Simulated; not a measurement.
# CuTe: single points about a listed cell

Aim: see how energy, forces, stress and gap of CuTe answer to moves of single atoms, random distortions, further strains and shifts, distortions that keep the symmetry. Nothing is relaxed unless a step says so.

Computed with an electronic-structure code (DFT PBE, scalar-relativistic, plane waves, PAW, unless a step's input says otherwise).

1 further run of the same task is left out (set aside as unsound or not needed).

## Step 1: The structure to begin with

It takes space group Pmmn (No. 59, orthorhombic). The conventional cell has a = 3.100 Å, b = 4.020 Å, c = 6.860 Å, α = 90.00°, β = 90.00°, γ = 90.00°. Cu (site symmetry mm2) is surrounded by 4 Te at 2.54 to 2.73 Å and 4 Cu at 2.63 Å. Te (site symmetry mm2) has 4 Cu at 2.54 to 2.73 Å as nearest neighbours.

As a file:

```cif
data_structure
_symmetry_space_group_name_H-M 'P 1'
_symmetry_Int_Tables_number 1
_cell_length_a 3.1000
_cell_length_b 4.0200
_cell_length_c 6.8600
_cell_angle_alpha 90.000
_cell_angle_beta 90.000
_cell_angle_gamma 90.000
_cell_volume 85.49
loop_
_atom_site_label
_atom_site_type_symbol
_atom_site_fract_x
_atom_site_fract_y
_atom_site_fract_z
_atom_site_occupancy
Cu1 Cu 0.00000 0.50000 0.44900 1
Cu2 Cu 0.50000 0.00000 0.55100 1
Te1 Te 0.00000 0.00000 0.22300 1
Te2 Te 0.50000 0.50000 0.77700 1
```

The structure comes from the Crystallography Open Database.

## Step 2: A distortion of lower symmetry

What differs from the listed cell: strain xx, yy, zz, yz, xz, xy = +5.7, +3.9, +4.4, -0.3, +0.8, +0.1 %; atoms moved by 0.10 Å root mean square, at most 0.13 Å.

File input.yaml:

```yaml
crystal:
  lattice:
    - [3.275212, 0.004278, 0.026164]
    - [0.0055476, 4.1778252, -0.0129042]
    - [0.0578984, -0.0220206, 7.1603308]
  atoms:
    - { symbol: Cu, position: [0.0156477072, 0.5026693371, 0.4312791533] }
    - { symbol: Cu, position: [0.4843522928, -0.0026693371, 0.5687208467] }
    - { symbol: Te, position: [-0.0044213569, -0.0124178061, 0.2242536433] }
    - { symbol: Te, position: [0.5044213569, 0.5124178061, 0.7757463567] }
basis:
  ecutwfc: 420
kpoints:
  mp_grid: { grid: [12, 10, 6] }
hamiltonian:
  xc: pbe
scf:
  occupations: { method: gaussian, width: 0.1 }
output:
  forces: true
  stress: true
  eigenvalues: true
```

The log of the run, cut to the lines that bear on the results:

```text
Warning: RAYON_NUM_THREADS=1 ignored (pool sized by the plan → 1); use --threads N
[...]
Pseudopotentials: kind: paw
Pseudopotential: Cu, paw, valence charge 19, recommended cutoff 420 eV (normal), Cu.paw
Pseudopotential: Te, paw, valence charge 16, recommended cutoff 420 eV (normal), Te.paw
Functional definition: PBE
[...]
Crystal: 4 atoms, lattice volume = 97.969 Å³
Basis set: ecut = 420 eV, 1903 PW (Γ), exchange–correlation on 48×60×96 points (8 copies of the dense FFT grid, shifted against one another)
Bands: 42, of which v1, the nominal top of the filled ones, is band 35 counted from 1 (34 counted from 0)
Symmetry: 2 space group operations
Space group: P-1 (ITA 2), of the structure as read, at distance tolerance 4.6e-5 Å
k-points: 364 of 720
[...]
SCF iter   1: F=—  HF=-27210.297590 eV  |F-HF|=—  |Δ(HF+E_count)|=         —  Δρ=3.12e-3  dr2=9.62e-3  ethr=1.77e-3  ⟨swp⟩=6.9  Hψ=61923  notcnv=0  defer=139
[...]
SCF iter   7: F=-27210.296871 eV  HF=-27210.296871 eV  |F-HF|=2.07e-9  |Δ(HF+E_count)|=   3.22e-8  Δρ=4.29e-6  dr2=1.65e-8  ethr=1.43e-10  ⟨swp⟩=8.3  Hψ=77802  notcnv=0
[...]
SCF converged after 7 iterations
Free energy (F): -27210.296871 eV
[...]
E sigma→0 (E₀):  -27210.293268 eV
Entropy (-TS):   -0.007208 eV (-1.802 meV/atom)
Fermi energy:    9.603738 eV
[...]
--- Forces (eV/Å), atoms counted from 1 ---
  atom   1  Cu    -0.01989045    -0.26857752     0.60612001
  atom   2  Cu     0.01989045     0.26857752    -0.60612001
  atom   3  Te     0.07203599     0.29800327     0.29395704
  atom   4  Te    -0.07203599    -0.29800327    -0.29395704
[...]
--- Stress (GPa, compression-positive) ---
       -3.871824      -0.077663      -0.520147
       -0.077663      -1.974176      -1.325515
       -0.520147      -1.325515      -1.951390
  P = ⅓ Tr σ = -2.5991 GPa (-25.991 kbar)
--- Band table (eV; the first three rows and the last of 364) ---
[...]
```

Wall time 77 s (1 thread of an Arm CPU, shared host); peak memory 1.1 GiB.

## Step 3: A distortion that keeps the symmetry

What differs from the listed cell: strain xx, yy, zz, yz, xz, xy = +4.8, +4.6, +1.7, +0.0, +0.0, +0.0 %; atoms moved by 0.03 Å root mean square, at most 0.04 Å.

File input.yaml:

```yaml
crystal:
  lattice:
    - [3.249482, 0.0, 0.0]
    - [0.0, 4.2038346, 0.0]
    - [0.0, 0.0, 6.9764142]
  atoms:
    - { symbol: Cu, position: [0.0, 0.5, 0.452301341] }
    - { symbol: Cu, position: [0.5, 0.0, 0.547698659] }
    - { symbol: Te, position: [0.0, 0.0, 0.2177702279] }
    - { symbol: Te, position: [0.5, 0.5, 0.7822297721] }
basis:
  ecutwfc: 420
kpoints:
  mp_grid: { grid: [14, 10, 6] }
hamiltonian:
  xc: pbe
scf:
  occupations: { method: gaussian, width: 0.1 }
output:
  forces: true
  stress: true
  eigenvalues: true
```

The log of the run, cut to the lines that bear on the results:

```text
Warning: RAYON_NUM_THREADS=1 ignored (pool sized by the plan → 1); use --threads N
[...]
Pseudopotentials: kind: paw
Pseudopotential: Cu, paw, valence charge 19, recommended cutoff 420 eV (normal), Cu.paw
Pseudopotential: Te, paw, valence charge 16, recommended cutoff 420 eV (normal), Te.paw
Functional definition: PBE
[...]
Crystal: 4 atoms, lattice volume = 95.300 Å³
Basis set: ecut = 420 eV, 1867 PW (Γ), exchange–correlation on 48×60×96 points (8 copies of the dense FFT grid, shifted against one another)
Bands: 42, of which v1, the nominal top of the filled ones, is band 35 counted from 1 (34 counted from 0)
Symmetry: 8 space group operations
Space group: Pmmn (ITA 59), of the structure as read, at distance tolerance 4.6e-5 Å
k-points: 192 of 840
[...]
SCF iter   1: F=—  HF=-27210.415271 eV  |F-HF|=—  |Δ(HF+E_count)|=         —  Δρ=3.47e-3  dr2=1.50e-2  ethr=1.77e-3  ⟨swp⟩=6.7  Hψ=32303  notcnv=0  defer=81
[...]
SCF iter   7: F=-27210.412966 eV  HF=-27210.412966 eV  |F-HF|=2.69e-8  |Δ(HF+E_count)|=   1.11e-7  Δρ=8.62e-6  dr2=4.86e-8  ethr=1.43e-10  ⟨swp⟩=8.9  Hψ=38039  notcnv=0
[...]
SCF converged after 7 iterations
Free energy (F): -27210.412966 eV
[...]
E sigma→0 (E₀):  -27210.408282 eV
Entropy (-TS):   -0.009367 eV (-2.342 meV/atom)
Fermi energy:    9.989768 eV
[...]
--- Forces (eV/Å), atoms counted from 1 ---
  atom   1  Cu     0.00000000     0.00000000     0.09813099
  atom   2  Cu     0.00000000     0.00000000    -0.09813099
  atom   3  Te     0.00000000     0.00000000     0.56632327
  atom   4  Te     0.00000000     0.00000000    -0.56632327
[...]
--- Stress (GPa, compression-positive) ---
       -2.447199       0.000000       0.000000
        0.000000      -4.032303       0.000000
        0.000000       0.000000      -2.516701
  P = ⅓ Tr σ = -2.9987 GPa (-29.987 kbar)
--- Band table (eV; the first three rows and the last of 192) ---
[...]
```

It took 42 s on 1 thread of an Arm CPU, shared host; peak memory 0.72 GiB.

## Step 4: A distortion of lower symmetry

The change: strain xx, yy, zz, yz, xz, xy = -2.0, -0.4, -1.9, +0.0, +0.0, +0.1 %; atoms moved by 0.15 Å root mean square, at most 0.25 Å.

File input.yaml:

```yaml
crystal:
  lattice:
    - [3.037566, 0.001829, 0.0]
    - [0.0023718, 4.0024728, 0.0]
    - [0.0, 0.0, 6.7325412]
  atoms:
    - { symbol: Cu, position: [0.0, 0.5, 0.4531138774] }
    - { symbol: Cu, position: [0.5, 0.0, 0.5141347858] }
    - { symbol: Te, position: [0.0, 0.0, 0.2390795215] }
    - { symbol: Te, position: [0.5, 0.5, 0.7936718153] }
basis:
  ecutwfc: 420
kpoints:
  mp_grid: { grid: [12, 10, 6] }
hamiltonian:
  xc: pbe
scf:
  occupations: { method: gaussian, width: 0.1 }
output:
  forces: true
  stress: true
  eigenvalues: true
```

The log of the run, cut to the lines that bear on the results:

```text
Warning: RAYON_NUM_THREADS=1 ignored (pool sized by the plan → 1); use --threads N
[...]
Pseudopotentials: kind: paw
Pseudopotential: Cu, paw, valence charge 19, recommended cutoff 420 eV (normal), Cu.paw
Pseudopotential: Te, paw, valence charge 16, recommended cutoff 420 eV (normal), Te.paw
Functional definition: PBE
[...]
Crystal: 4 atoms, lattice volume = 81.853 Å³
Basis set: ecut = 420 eV, 1605 PW (Γ), exchange–correlation on 48×54×96 points (8 copies of the dense FFT grid, shifted against one another)
Bands: 42, of which v1, the nominal top of the filled ones, is band 35 counted from 1 (34 counted from 0)
Symmetry: 2 space group operations
Space group: P2 (ITA 3), of the structure as read, at distance tolerance 4.3e-5 Å
k-points: 248 of 720 (time reversal used)
[...]
SCF iter   1: F=—  HF=-27209.736317 eV  |F-HF|=—  |Δ(HF+E_count)|=         —  Δρ=2.74e-3  dr2=8.20e-3  ethr=1.77e-3  ⟨swp⟩=6.6  Hψ=41755  notcnv=0  defer=125
[...]
SCF iter   8: F=-27209.735017 eV  HF=-27209.735017 eV  |F-HF|=2.80e-8  |Δ(HF+E_count)|=   8.02e-9  Δρ=7.14e-6  dr2=3.17e-8  ethr=1.43e-10  ⟨swp⟩=8.9  Hψ=43054  notcnv=0
[...]
SCF converged after 8 iterations
Free energy (F): -27209.735017 eV
[...]
E sigma→0 (E₀):  -27209.732571 eV
Entropy (-TS):   -0.004892 eV (-1.223 meV/atom)
Fermi energy:    12.672801 eV
[...]
--- Forces (eV/Å), atoms counted from 1 ---
  atom   1  Cu     0.00000000     0.00000000     0.80995142
  atom   2  Cu     0.00000000     0.00000000     2.76965900
  atom   3  Te     0.00000000     0.00000000    -3.47221529
  atom   4  Te     0.00000000     0.00000000    -0.10743785
[...]
--- Stress (GPa, compression-positive) ---
       16.360166      -0.032002       0.000000
       -0.032002       8.779156       0.000000
        0.000000       0.000000      14.974975
  P = ⅓ Tr σ = 13.3714 GPa (133.714 kbar)
--- Band table (eV; the first three rows and the last of 248) ---
[...]
```

It took 82 s on 1 thread of an Arm CPU, shared host; peak memory 0.77 GiB.

Sizes of the forces (eV/Å): Cu1 0.81, Cu2 2.77, Te3 3.47, Te4 0.11.

## Step 5: A distortion of lower symmetry

The change: strain xx, yy, zz, yz, xz, xy = +0.6, +0.6, -8.4, +0.0, +0.5, +0.0 %; atoms moved by 0.10 Å root mean square, at most 0.11 Å.

File input.yaml:

```yaml
crystal:
  lattice:
    - [3.120026, 0.0, 0.016988]
    - [0.0, 4.0426326, 0.0]
    - [0.0375928, 0.0, 6.2840344]
  atoms:
    - { symbol: Cu, position: [0.0120629207, 0.4984928708, 0.4364602203] }
    - { symbol: Cu, position: [0.4879370793, -0.0015071292, 0.5635397797] }
    - { symbol: Te, position: [-0.0157889332, 0.0015071292, 0.2093778049] }
    - { symbol: Te, position: [0.5157889332, 0.5015071292, 0.7906221951] }
basis:
  ecutwfc: 420
kpoints:
  mp_grid: { grid: [12, 10, 6] }
hamiltonian:
  xc: pbe
scf:
  occupations: { method: gaussian, width: 0.1 }
output:
  forces: true
  stress: true
  eigenvalues: true
  populations: true
```

The log of the run, cut to the lines that bear on the results:

```text
Warning: RAYON_NUM_THREADS=1 ignored (pool sized by the plan → 1); use --threads N
[...]
Pseudopotentials: kind: paw
Pseudopotential: Cu, paw, valence charge 19, recommended cutoff 420 eV (normal), Cu.paw
Pseudopotential: Te, paw, valence charge 16, recommended cutoff 420 eV (normal), Te.paw
Functional definition: PBE
[...]
Crystal: 4 atoms, lattice volume = 79.259 Å³
Basis set: ecut = 420 eV, 1553 PW (Γ), exchange–correlation on 48×60×90 points (8 copies of the dense FFT grid, shifted against one another)
Bands: 42, of which v1, the nominal top of the filled ones, is band 35 counted from 1 (34 counted from 0)
Symmetry: 2 space group operations
Space group: P21 (ITA 4), of the structure as read, at distance tolerance 4.3e-5 Å
k-points: 228 of 720 (time reversal used)
[...]
SCF converged after 7 iterations
Free energy (F): -27210.061277 eV
[...]
E sigma→0 (E₀):  -27210.057476 eV
Entropy (-TS):   -0.007602 eV (-1.900 meV/atom)
Fermi energy:    13.234120 eV
[...]
--- Forces (eV/Å), atoms counted from 1 ---
  atom   1  Cu    -0.01107204     0.09021186     0.60355060
  atom   2  Cu     0.01107204     0.09021186    -0.60355060
  atom   3  Te     0.11865838    -0.09021199    -0.84292084
  atom   4  Te    -0.11865838    -0.09021199     0.84292084
[...]
--- Stress (GPa, compression-positive) ---
        7.035583       0.000000      -0.733422
        0.000000      11.048984      -0.000000
       -0.733422      -0.000000      12.390905
  P = ⅓ Tr σ = 10.1585 GPa (101.585 kbar)
--- Band table (eV; the first three rows and the last of 228) ---
[...]
--- Löwdin populations: 4 sites ---
  site symbol       q [e]
     0     Cu     18.5388
     1     Cu     18.5388
     2     Te     16.2217
     3     Te     16.2217
  spilling = 0.006842 (of n_electrons = 70.000000)
```

Run time: 89 s. Hardware: 1 thread of an Arm CPU, shared host; peak memory 0.71 GiB.

Per atom:

```
atom  Löwdin electrons
 Cu1             18.54
 Cu2             18.54
 Te3             16.22
 Te4             16.22
```

The Löwdin counts miss 0.48 of the 70 electrons, which the atomic orbitals do not span, so they are no charges.

## Step 6: A change within a subgroup

The change: strain xx, yy, zz, yz, xz, xy = -1.9, +2.2, +6.1, -0.5, +0.0, +0.0 %; atoms moved by 0.06 Å root mean square, at most 0.09 Å.

File input.yaml:

```yaml
crystal:
  lattice:
    - [3.041999, 0.0, 0.0]
    - [0.0, 4.1083596, -0.0187734]
    - [0.0, -0.0320362, 7.275716]
  atoms:
    - { symbol: Cu, position: [0.0, 0.4923995423, 0.4451236878] }
    - { symbol: Cu, position: [0.5, -0.0067161059, 0.5579073571] }
    - { symbol: Te, position: [0.0, 0.0209183071, 0.2171195125] }
    - { symbol: Te, position: [0.5, 0.4933982565, 0.7798494426] }
basis:
  ecutwfc: 420
kpoints:
  mp_grid: { grid: [12, 10, 6] }
hamiltonian:
  xc: pbe
scf:
  occupations: { method: gaussian, width: 0.1 }
output:
  forces: true
  stress: true
  eigenvalues: true
  populations: true
```

The log of the run, cut to the lines that bear on the results:

```text
Warning: RAYON_NUM_THREADS=1 ignored (pool sized by the plan → 1); use --threads N
[...]
Pseudopotentials: kind: paw
Pseudopotential: Cu, paw, valence charge 19, recommended cutoff 420 eV (normal), Cu.paw
Pseudopotential: Te, paw, valence charge 16, recommended cutoff 420 eV (normal), Te.paw
Functional definition: PBE
[...]
Crystal: 4 atoms, lattice volume = 90.927 Å³
Basis set: ecut = 420 eV, 1777 PW (Γ), exchange–correlation on 48×60×100 points (8 copies of the dense FFT grid, shifted against one another)
Bands: 42, of which v1, the nominal top of the filled ones, is band 35 counted from 1 (34 counted from 0)
Symmetry: 2 space group operations
Space group: Pm (ITA 6), of the structure as read, at distance tolerance 4.5e-5 Å
k-points: 224 of 720 (time reversal used)
[...]
SCF converged after 7 iterations
Free energy (F): -27210.372751 eV
[...]
E sigma→0 (E₀):  -27210.370709 eV
Entropy (-TS):   -0.004083 eV (-1.021 meV/atom)
Fermi energy:    10.966423 eV
[...]
--- Forces (eV/Å), atoms counted from 1 ---
  atom   1  Cu     0.00000000     0.37572384     0.19727480
  atom   2  Cu     0.00000000    -0.06150666    -0.24826656
  atom   3  Te    -0.00000000    -0.43090887     0.38412322
  atom   4  Te     0.00000000     0.11670121    -0.33312514
[...]
--- Stress (GPa, compression-positive) ---
        2.485428       0.000000       0.000000
        0.000000      -0.601846       1.579462
        0.000000       1.579461      -1.584988
  P = ⅓ Tr σ = 0.0995 GPa (0.995 kbar)
--- Band table (eV; the first three rows and the last of 224) ---
[...]
--- Löwdin populations: 4 sites ---
  site symbol       q [e]
     0     Cu     18.5799
     1     Cu     18.5819
     2     Te     16.2065
     3     Te     16.2019
  spilling = 0.006139 (of n_electrons = 70.000000)
```

Run time: 96 s. Hardware: 1 thread of an Arm CPU, shared host; peak memory 0.76 GiB.

By site:

```
atom  Löwdin electrons
 Cu1             18.58
 Cu2             18.58
 Te3             16.21
 Te4             16.20
```

The Löwdin counts miss 0.43 of the 70 electrons, which the atomic orbitals do not span, so they are no charges.

(Continued in part 2 of 2.)
